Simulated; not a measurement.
# WSe2: C interstitial, part 3 of 3

A defect calculation: C interstitial in WSe2, supercell of 36 sites, in the charges +3, +2, +1, 0.

DFT PBE+D3(BJ), scalar-relativistic, plane waves, PAW. The steps go on from the part before.

## Step 14: Charge state +3

The start comes from the relaxed geometry of the nearest charge.

input.yaml

```yaml
crystal:
  lattice:
    - [-3.2790123668, 5.679416018, 7.0056381402]
    - [-3.2790123668, -5.679416018, 7.0056381402]
    - [6.5580247336, 0.0, 7.0056381402]
  atoms:
    - { symbol: W, position: [0.5036958303, 0.4974468703, 0.0010883701] }
    - { symbol: W, position: [0.835774618, 0.3325937042, 0.834163843] }
    - { symbol: W, position: [0.1783431328, 0.6700413102, 0.1546318762], spin: 0.143 }
    - { symbol: W, position: [0.3337128004, 0.3360633365, 0.3320845587] }
    - { symbol: W, position: [0.6648264899, 0.6678301906, 0.6694692463] }
    - { symbol: W, position: [0.3390490521, 0.8344176639, 0.8287306686] }
    - { symbol: W, position: [0.6688531865, 0.1654712, 0.1681344881] }
    - { symbol: W, position: [-0.0003906118, 0.5032740183, 0.4989824003] }
    - { symbol: W, position: [0.0158654421, -0.0011380189, -0.014065313], spin: 0.143 }
    - { symbol: W, position: [0.4986891934, 1.0005904011, 0.5027822334] }
    - { symbol: W, position: [0.8007579274, 0.8315893055, 0.3670825825], spin: 0.143 }
    - { symbol: W, position: [0.1669491003, 0.1715042907, 0.6637034962] }
    - { symbol: Se, position: [0.4171409106, 0.581088986, 0.2463634254] }
    - { symbol: Se, position: [0.7512736933, 0.4113974439, 0.0815636556] }
    - { symbol: Se, position: [0.0718898191, 0.7509793041, 0.4138884546], spin: 0.143 }
    - { symbol: Se, position: [0.247569862, 0.4186429289, 0.577380832] }
    - { symbol: Se, position: [0.5831261103, 0.7443425595, 0.9165704181] }
    - { symbol: Se, position: [0.2621307167, 0.9191022708, 0.0739018341], spin: 0.143 }
    - { symbol: Se, position: [0.580427403, 0.2477103278, 0.4138601028] }
    - { symbol: Se, position: [0.9138137421, 0.5808276164, 0.7470566752] }
    - { symbol: Se, position: [0.9132814175, 0.0748965271, 0.2470181802], spin: 0.143 }
    - { symbol: Se, position: [0.4124815165, 0.0856743601, 0.7454763227] }
    - { symbol: Se, position: [0.7384469182, 0.9196210298, 0.6003763336] }
    - { symbol: Se, position: [0.0838538999, 0.2501163077, 0.9119721893] }
    - { symbol: Se, position: [0.5676521018, 0.7486068884, 0.429385123] }
    - { symbol: Se, position: [0.9184300392, 0.591629924, 0.2535351232] }
    - { symbol: Se, position: [0.2514072544, 0.9244027906, 0.5845690443] }
    - { symbol: Se, position: [0.4219627163, 0.583062933, 0.7555501281] }
    - { symbol: Se, position: [0.7560290811, 0.9181348358, 0.0903832596] }
    - { symbol: Se, position: [0.4208876015, 0.0878506197, 0.2538641699] }
    - { symbol: Se, position: [0.7539713976, 0.4208352475, 0.587546363] }
    - { symbol: Se, position: [0.0958115725, 0.7515367597, 0.9058664192] }
    - { symbol: Se, position: [0.0862618314, 0.2574402549, 0.4163662512] }
    - { symbol: Se, position: [0.5902659647, 0.2502401157, 0.9203540677] }
    - { symbol: Se, position: [0.9216050826, 0.0878971064, 0.7500668428] }
    - { symbol: Se, position: [0.2551878326, 0.4193467697, 0.0844005639] }
    - { symbol: C, position: [-0.0299818041, 0.8378768839, 0.1972580895], spin: 0.143 }
  host:
    lattice:
      - [3.2790123668, 0.0, 0.0]
      - [-1.6395061834, 2.839708009, 0.0]
      - [0.0, 0.0, 7.0056381402]
    atoms:
      - { symbol: W, position: [0.0, 0.0, 0.0] }
      - { symbol: Se, position: [0.3333333333, 0.6666666667, 0.2405567615] }
      - { symbol: Se, position: [0.3333333333, 0.6666666667, 0.7594432385] }
total_charge: 3
basis:
  ecutwfc: 420
  xc_grid: 2
kpoints:
  mp_grid: { grid: [2, 2, 2], shift: [0.5, 0.5, 0.5] }
hamiltonian:
  xc: pbe
  dispersion: d3bj
scf:
  occupations: { method: gaussian, width: 0.01 }
output:
  forces: true
  stress: false
  eigenvalues: true
  populations: true
  charged_corrections:
    defect_position: [0.04166667, 0.88541667, 0.19791667]
    epsilon: [[14.1909, 0.0, 0.0], [0.0, 14.1909, 0.0], [0.0, 0.0, 5.302]]
  write_density: true
  write_potential: true
  elf: true
  volumetric_format: npy
magnetization:
  spin_polarized: true
relax:
  adjacent_minimum: "off"
  f_tol: 0.025
  max_steps: 45
```

The run is started by

```
dft run input.yaml --threads 4 --pin off --max-ram 10240MiB --backend cpu --events-out ev --progress --plain --runs-dir out
```

What it wrote, cut to the lines that bear on the results:

```text
Warning: RAYON_NUM_THREADS=4 ignored (pool sized by the plan → 4); use --threads N
[...]
Pseudopotentials: kind: paw
Pseudopotential: W, paw, valence charge 14, recommended cutoff 420 eV (normal), W.paw
Pseudopotential: Se, paw, valence charge 16, recommended cutoff 420 eV (normal), Se.paw
Pseudopotential: C, paw, valence charge 4, recommended cutoff 420 eV (normal), C.paw
Functional definition: PBE
[...]
Crystal: 37 atoms, lattice volume = 782.791 Å³
[...]
relax step   5: F+E_penalty+E_count = -256193.48663785 eV  Δ(F+E_penalty+E_count) = -1.615e-2 eV  max|allowed force component| = 1.080e-1 eV/Å  Δτ_max = 0.0945 Å  (9 SCF iters, dr2 threshold 3.31e-5 eV, accepted)
relax step   6: F+E_penalty+E_count = -256193.49088048 eV  Δ(F+E_penalty+E_count) = -4.243e-3 eV  max|allowed force component| = 1.196e-1 eV/Å  Δτ_max = 0.0806 Å  (12 SCF iters, dr2 threshold 9.78e-7 eV, accepted)
```

## Step 15: The output, continued: C interstitial, charge +3, atoms relaxed at the host's cell

Output, continued, cut to the lines that bear on the results:

```text
relax step   7: F+E_penalty+E_count = -256193.48116568 eV  Δ(F+E_penalty+E_count) = +9.715e-3 eV  max|allowed force component| = 4.984e-1 eV/Å  Δτ_max = 0.1909 Å  (13 SCF iters, dr2 threshold 1.20e-6 eV, rejected (line search))
[...]
relax step  11: F+E_penalty+E_count = -256193.50511931 eV  Δ(F+E_penalty+E_count) = -1.242e-3 eV  max|allowed force component| = 3.156e-2 eV/Å  Δτ_max = 0.0406 Å  (13 SCF iters, accepted)
[...]
  F Makov-Payne    = -256191.534100  (F + E_corr1; no measured alignment; for a localised charge, not one spread in a band: unchecked)
  no potential alignment in this run, which stands beside a crystal: run the host's input off dft write-host-input, and read the two finished runs by dft place-levels (neither reads a slab, a wire or a sheet, whose cell leaves a vacuum)
--- Band table (eV; the first three rows and the last of 8) ---
[...]
```

## Step 16: More of the same log: C interstitial, charge +3, atoms relaxed at the host's cell

Output, continued, cut to the lines that bear on the results:

```text
[...]
--- Relaxed structure (12 steps of the walk, 10 accepted, 0 SCFs on fresh bases) ---
  F+E_penalty+E_count = -256193.50530484 eV   max|allowed force component| = 1.770e-2 eV/Å
  atoms:
    - { symbol: W, position: [0.5003647046829287, 0.4974483489511549, 0.004344733593999506] }
    - { symbol: W, position: [0.8366433640942191, 0.3305470565903873, 0.8348720854283898] }
[...]
    - { symbol: Se, position: [0.752798458628088, 0.4195329306196289, 0.5898812504277159] }
    - { symbol: Se, position: [0.09259392973172875, 0.7512670055646671, 0.9100243507786218] }
    - { symbol: Se, position: [0.08840883207421402, 0.2561792169978592, 0.4156090800456085] }
    - { symbol: Se, position: [0.5889013574895916, 0.2508401561830031, 0.9207046382329538] }
    - { symbol: Se, position: [0.9213136391046957, 0.08983231594499036, 0.7422435157652829] }
```

## Step 17: The output, continued: C interstitial, charge +3, atoms relaxed at the host's cell

The log, continued, cut to the lines that bear on the results:

```text
    - { symbol: Se, position: [0.2520623533922321, 0.4203433465063262, 0.0861422698325987] }
    - { symbol: C, position: [-0.039820386976414324, 0.8672096157330437, 0.1748005914608629] }
--- Löwdin populations: 37 sites ---
  site symbol       q [e]    m [muB]
     0      W     13.5454     0.0000
     1      W     13.5539     0.0000
     2      W     13.4477     0.0000
     3      W     13.5442     0.0000
     4      W     13.5613    -0.0000
[...]
    24     Se     16.0072     0.0000
    25     Se     15.9997    -0.0000
    26     Se     16.0144    -0.0000
    27     Se     16.0094    -0.0000
    28     Se     15.8165    -0.0000
    29     Se     16.0231     0.0000
    30     Se     16.0151     0.0000
    31     Se     15.9885     0.0000
    32     Se     16.0267     0.0000
    33     Se     16.0232     0.0000
    34     Se     16.0093    -0.0000
    35     Se     16.0011     0.0000
    36      C      4.4603     0.0000
  spilling = 0.004327 (of n_electrons = 553.000000)
```

Wall time 23 min (4 threads of Intel Xeon Platinum 8259CL at 2.50GHz (Skylake/Cascade Lake), shared host); peak memory 5.4 GiB.

Relaxation path:

```
step  energy from step 1 (eV/cell)  largest force component (eV/Å)
   1                        0.0000                          0.9484
   2                       -0.0055                          0.4626
  3x                        0.0986                          1.1987
   4                       -0.0429                          0.3729
   5                       -0.0591                          0.1080
   6                       -0.0633                          0.1196
  7x                       -0.0536                          0.4984
   8                       -0.0651                          0.3613
   9                       -0.0741                          0.0952
  10                       -0.0763                          0.0547
  11                       -0.0775                          0.0316
  12                       -0.0777                          0.0177
```

Step 1 is the start. 2 steps were tried and not accepted (3, 7; marked x where the table lists them).

The atom that moved most is C37, by 0.31 Å.

For the maps the cell is shifted so that the defect's site lies at its middle.

Density in a lattice plane of the grid's cell (edges 9.60 and 9.60 Å, at 0.495 of the third edge), which holds W and C.

Ten even steps from '0' (0.01 e/Å³) to '9' (5.24 e/Å³):
```
000000110000000000011000
000011000000000000000000
000278400000000000000000
000397930000000000000000
110159930011100000000001
110002210011210000000001
000000000001100000000000
000000110000100000000000
000001241011210000111000
000000132112331000121000
000000011001221000010000
000000000000000011000000
000000000000000278410000
000000000000000297930000
100000000001100159930011
110000000001100002210011
100000000000000000000001
000000000000000000110000
000001220000000001231000
000001221000000000131000
```
Columns run along the first of these edges and rows up along the second, over one cell in 24 and 20 even steps from the bottom left corner. Atoms in the plane (fractional): W at (0.71, 0.29), W at (0.21, 0.79), C at (0.50, 0.49).

ELF in the same plane.

Ten even steps from '0' (0.00) to '9' (0.87):
```
454336888740000026888632
233233465310000001454311
321587622222210000000234
762560652677752000002577
886377762788986100003899
987324422578886200101699
985235542135775115751169
651147885125652147998203
000158876456784148999820
000058988675168237899860
000026898546589425888630
000001454212576223355210
310000001122221487622334
762000002677762570662677
885100004899886277762788
886100101699986324421578
875125751169974235542246
442258998203641157875223
321268999820000168877533
543357899960000168888744
```
Columns run along the first of these edges and rows up along the second, over one cell in 24 and 20 even steps from the bottom left corner. Atoms in the plane (fractional): W at (0.71, 0.29), W at (0.21, 0.79), C at (0.50, 0.49).

Both are smooth fields of the valence electrons: close to the nuclei they are not physical.

Outside the cores ELF peaks at 0.90 beside Se, off the lines to its neighbours, 0.9 Å from Se; 0.88 in the shell around C, 0.6 Å from C; 0.88 on the C–W line, 0.7 Å from C.

## Step 18: Variant: dispersion d3bjatm, mixing.algorithm msr1, mixing.beta 0.9

input.yaml

```yaml
crystal:
  lattice:
    - [-3.2790123668, 5.679416018, 7.0056381402]
    - [-3.2790123668, -5.679416018, 7.0056381402]
    - [6.5580247336, 0.0, 7.0056381402]
  atoms:
    - { symbol: W, position: [0.5003647047, 0.497448349, 0.0043447336] }
    - { symbol: W, position: [0.8366433641, 0.3305470566, 0.8348720854] }
    - { symbol: W, position: [0.1708247386, 0.669099031, 0.1620936565], spin: 0.143 }
    - { symbol: W, position: [0.3363025848, 0.3348375905, 0.3307459021] }
    - { symbol: W, position: [0.663550015, 0.6653434775, 0.6731702911] }
    - { symbol: W, position: [0.3357208508, 0.8342281559, 0.8320671057] }
    - { symbol: W, position: [0.6666306394, 0.1675940273, 0.1680091386] }
    - { symbol: W, position: [-0.0006839452, 0.5012086303, 0.5013283493] }
    - { symbol: W, position: [0.0137340852, 0.0100880658, -0.0216199413], spin: 0.143 }
    - { symbol: W, position: [0.5022856764, 0.9985016331, 0.5012629721] }
    - { symbol: W, position: [0.8112397941, 0.826548931, 0.3642005512], spin: 0.143 }
    - { symbol: W, position: [0.1681844493, 0.1711425448, 0.6625455707] }
    - { symbol: Se, position: [0.4142982168, 0.5825870102, 0.2483986259] }
    - { symbol: Se, position: [0.7501403985, 0.4119408534, 0.0817004389] }
    - { symbol: Se, position: [0.0805360277, 0.7454458235, 0.419299898], spin: 0.143 }
    - { symbol: Se, position: [0.2494900674, 0.4171604706, 0.5765073562] }
    - { symbol: Se, position: [0.5800474145, 0.7446954602, 0.9193739684] }
    - { symbol: Se, position: [0.2580587606, 0.916708493, 0.075342563], spin: 0.143 }
    - { symbol: Se, position: [0.5823910176, 0.2462843521, 0.414886898] }
    - { symbol: Se, position: [0.9128356735, 0.5792759765, 0.7494633364] }
    - { symbol: Se, position: [0.9157836249, 0.0745564322, 0.2467606223], spin: 0.143 }
    - { symbol: Se, position: [0.4137679223, 0.0831104581, 0.7452367907] }
    - { symbol: Se, position: [0.7412789375, 0.9148504192, 0.598934563] }
    - { symbol: Se, position: [0.0872807331, 0.2558416711, 0.9080186285] }
    - { symbol: Se, position: [0.5725459333, 0.7460062976, 0.4302036827] }
    - { symbol: Se, position: [0.9181688352, 0.5834177615, 0.2571184642] }
    - { symbol: Se, position: [0.2537867941, 0.9227789614, 0.5852719595] }
    - { symbol: Se, position: [0.4188982049, 0.5832178436, 0.758306329] }
    - { symbol: Se, position: [0.7590957711, 0.9180195185, 0.0900987615] }
    - { symbol: Se, position: [0.4215933684, 0.0852551807, 0.2540133214] }
    - { symbol: Se, position: [0.7527984586, 0.4195329306, 0.5898812504] }
    - { symbol: Se, position: [0.0925939297, 0.7512670056, 0.9100243508] }
    - { symbol: Se, position: [0.0884088321, 0.256179217, 0.41560908] }
    - { symbol: Se, position: [0.5889013575, 0.2508401562, 0.9207046382] }
    - { symbol: Se, position: [0.9213136391, 0.0898323159, 0.7422435158] }
    - { symbol: Se, position: [0.2520623534, 0.4203433465, 0.0861422698] }
    - { symbol: C, position: [-0.039820387, 0.8672096157, 0.1748005915], spin: 0.143 }
  host:
    lattice:
      - [3.2790123668, 0.0, 0.0]
      - [-1.6395061834, 2.839708009, 0.0]
      - [0.0, 0.0, 7.0056381402]
    atoms:
      - { symbol: W, position: [0.0, 0.0, 0.0] }
      - { symbol: Se, position: [0.3333333333, 0.6666666667, 0.2405567615] }
      - { symbol: Se, position: [0.3333333333, 0.6666666667, 0.7594432385] }
total_charge: 3
basis:
  ecutwfc: 420
  xc_grid: 2
kpoints:
  mp_grid: { grid: [2, 2, 2], shift: [0.5, 0.5, 0.5] }
hamiltonian:
  xc: pbe
  dispersion: d3bjatm
scf:
  occupations: { method: gaussian, width: 0.01 }
  mixing: { algorithm: msr1, beta: 0.9 }
output:
  forces: true
  eigenvalues: true
magnetization:
  spin_polarized: true
```

The run is started by

```
dft run input.yaml --threads 4 --pin off --max-ram 10240MiB --backend cpu --events-out ev --progress --plain --runs-dir out
```

What it wrote, cut to the lines that bear on the results:

```text
Warning: RAYON_NUM_THREADS=4 ignored (pool sized by the plan → 4); use --threads N
[...]
[... 5 set-up lines as earlier in the session ...]
[...]
Crystal: 37 atoms, lattice volume = 782.791 Å³
Basis set: ecut = 420 eV, 15245 PW (Γ), exchange–correlation on 144×144×144 points (8 copies of the dense FFT grid, shifted against one another)
[...]
WARN: the starting moments were not kept: the SCF closed with an absolute magnetisation of 4.8e-5 μB, where they sum to 1.001 μB in size (7 sites). That is at most 0.1 of that sum. Measured as dr2_m measures the in/out step, that magnetisation stands 4.4e-11 eV from none, at or under the [...]
E sigma→0 (E₀):  -256192.429088 eV
Entropy (-TS):   -0.000565 eV (-0.015 meV/atom)
Fermi energy:    11.347609 eV
[...]
--- Forces (eV/Å), atoms counted from 1 ---
  atom   1  W     -0.00274242    -0.00119855    -0.00070963
  atom   2  W     -0.00161591     0.00039526    -0.00070821
  atom   3  W     -0.00293860     0.00822867    -0.00096985
  atom   4  W      0.00319745    -0.00053922    -0.00010111
  atom   5  W     -0.00023642    -0.00081647    -0.00024947
  atom   6  W      0.00151459    -0.00385955    -0.00021058
  atom   7  W      0.00365611     0.00122795    -0.00203546
  atom   8  W     -0.00163494    -0.00605140     0.00038950
[...]
--- Band table (eV; the first three rows and the last of 8) ---
[...]
```

Wall time 2.7 min (4 threads of Intel Xeon Platinum 8259CL at 2.50GHz (Skylake/Cascade Lake), shared host); peak memory 5.1 GiB.

```
    run     ending                                    energy change  gap (eV)  force (eV/Å)  cycles     time
step 14  converged                                                0      0.00          0.02       -   23 min
variant  converged  +29.1 meV/atom (offset of the dispersion model)      0.00          0.02      21  2.7 min
```

Changing the dispersion term and mixing moves the energy by +29.1 meV/atom. Mixing only sets the path, so the shift comes from the other change.

## Step 19: Putting the energies together

| charge | E(defect cell) - E(host) (eV) | image and alignment correction (eV) | over the neutral state, Fermi level at the valence top (eV) | formation energy (eV) | moment over the host's (μB) | largest move (Å) | neighbours |
| --- | --- | --- | --- | --- | --- | --- | --- |
| +3 | -282.829 | 1.948 | 1.143 | 4.80 | 0.00 | 0.96 | 1 W at 1.96 Å, 1 W at 2.00 Å, 2 Se at 2.18 Å, 1 W at 2.33 Å |
| +2 | -271.349 | 1.005 | 0.147 | 3.81 | 0.00 | 0.95 | 1 W at 1.94 Å, 1 W at 2.12 Å, 1 W at 2.14 Å, 1 Se at 2.38 Å, 1 Se at 2.39 Å, 1 Se at 2.41 Å, 1 Se at 2.43 Å |
| +1 | -259.290 | 0.319 | -0.014 | 3.65 | 0.50 | 0.91 | 1 W at 2.00 Å, 1 W at 2.10 Å, 1 W at 2.11 Å, 1 Se at 2.46 Å, 1 Se at 2.47 Å, 1 Se at 2.49 Å, 1 Se at 2.50 Å |
| 0 | -247.426 | 0.000 | 0.000 | 3.66 | 0.00 | 0.88 | 3 W at 2.07 Å, 2 Se at 2.56 Å, 4 Se at 2.57 Å |

Atoms are taken from and returned to the elements' standard states: C -251.085 eV an atom at this level. Charged cells are corrected for image charges with the static dielectric tensor and aligned with the host's potential at far atoms (dft place-levels); the valence top of the host lies at 11.533 eV on the runs' scale, and no band-filling term is added.

```
Fermi level (eV)  charge +3  charge +2  charge +1  charge 0
            0.00       4.80       3.81       3.65      3.66
            0.31       5.74       4.43       3.96      3.66
            0.62       6.67       5.05       4.27      3.66
            0.93       7.60       5.67       4.58      3.66
            1.25       8.54       6.30       4.89      3.66
```

## Step 20: Summary of results

This closing draws on all 3 parts.

| quantity | value |
| --- | --- |
| formation energy, neutral | 3.66 eV |
| nearest atoms after relaxation, one image of each, neutral | 3 W at 2.07 Å, 2 Se at 2.56 Å, 4 Se at 2.57 Å |
| level (+3/+2) above the valence top | -1.00 eV (outside the gap) |
| level (+2/+1) above the valence top | -0.16 eV (outside the gap) |
| level (+1/0) above the valence top | 0.01 eV |
| step 6, run with symmetry.detect false (against step 3) | 0.0 meV/atom |
| step 18, run with dispersion d3bjatm, mixing.algorithm msr1, mixing.beta 0.9 (against step 14) | +29.1 meV/atom |

What this shows: The neutral defect costs 3.66 eV against the elements. Spin polarisation was off in the neutral run, so a moment could not show there. Spin was allowed in some charges only (not in +2, 0): their moments are zero by construction, and levels between the two kinds of run can be off. Among the charges computed the stable one is +1 at the valence top, changing to 0 at 0.01 eV, in a gap of 1.25 eV. In charge +3 the extra carrier would gain by moving to a band edge of the host at this level and cell size; a small cell and a semilocal functional both favour that, so a real bound level isn't ruled out. Levels are placed in the host's Kohn-Sham gap, which is usually too small at this level and squeezes them. With 36 host sites the defect feels its images, so energies are good to tenths of an eV at best. Other minima may exist. Starting moments were lost in some runs. These runs have no spin-orbit coupling; with W it would split and shift bands.
